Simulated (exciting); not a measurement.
Here is an exciting sodium calculation.

The input input.xml:

```xml
<input>
  <title>MnCo</title>
  <structure speciespath="./" tshift="false">
    <crystal scale="1.88972612463">
      <basevect>2.853600000000 0.000000000000 0.000000000000</basevect>
      <basevect>0.000000000000 2.853600000000 0.000000000000</basevect>
      <basevect>0.000000000000 0.000000000000 2.853600000000</basevect>
    </crystal>
    <species speciesfile="Co.xml" rmt="2">
      <atom coord="0.500000000000 0.500000000000 0.500000000000" bfcmt="0 0 -8"/>
    </species>
    <species speciesfile="Mn.xml" rmt="2">
      <atom coord="0.000000000000 0.000000000000 0.000000000000" bfcmt="0 0 8"/>
    </species>
  </structure>
  <groundstate do="fromscratch" ngridk="9 9 9" rgkmax="9" gmaxvr="14" lmaxapw="10" lmaxmat="10" lmaxvr="8" stype="Gaussian" swidth="0.00183747" nempty="28" ValenceRelativity="iora*" epsengy="1e-05" epspot="1e-05" maxscl="90" tforce="true" outputlevel="normal">
    <libxc exchange="XC_GGA_X_MPW91" correlation="XC_GGA_C_PW91"/>
    <spin reducebf="0.5"/>
  </groundstate>
</input>
```

Potentials or basis: all-electron LAPW+lo, shipped species files, valence relativity iora*.

Launch:

```sh
$ OMP_NUM_THREADS=1 exciting_smp
```

(1) Predict the band gap on the k mesh.

(2) What does it give for the site moments?

(3) Predict the net moment.

## Answers

(1) none (metal or under the smearing width).

(2) Co +1.21; Mn +2.74 μB.

(3) 4.04 μB per cell.

Time and hardware: the mPWPW91 single point behind this (2 atoms in its input) took 5.6 min on one thread of AMD EPYC 7571. The host was shared, so the time is rough.
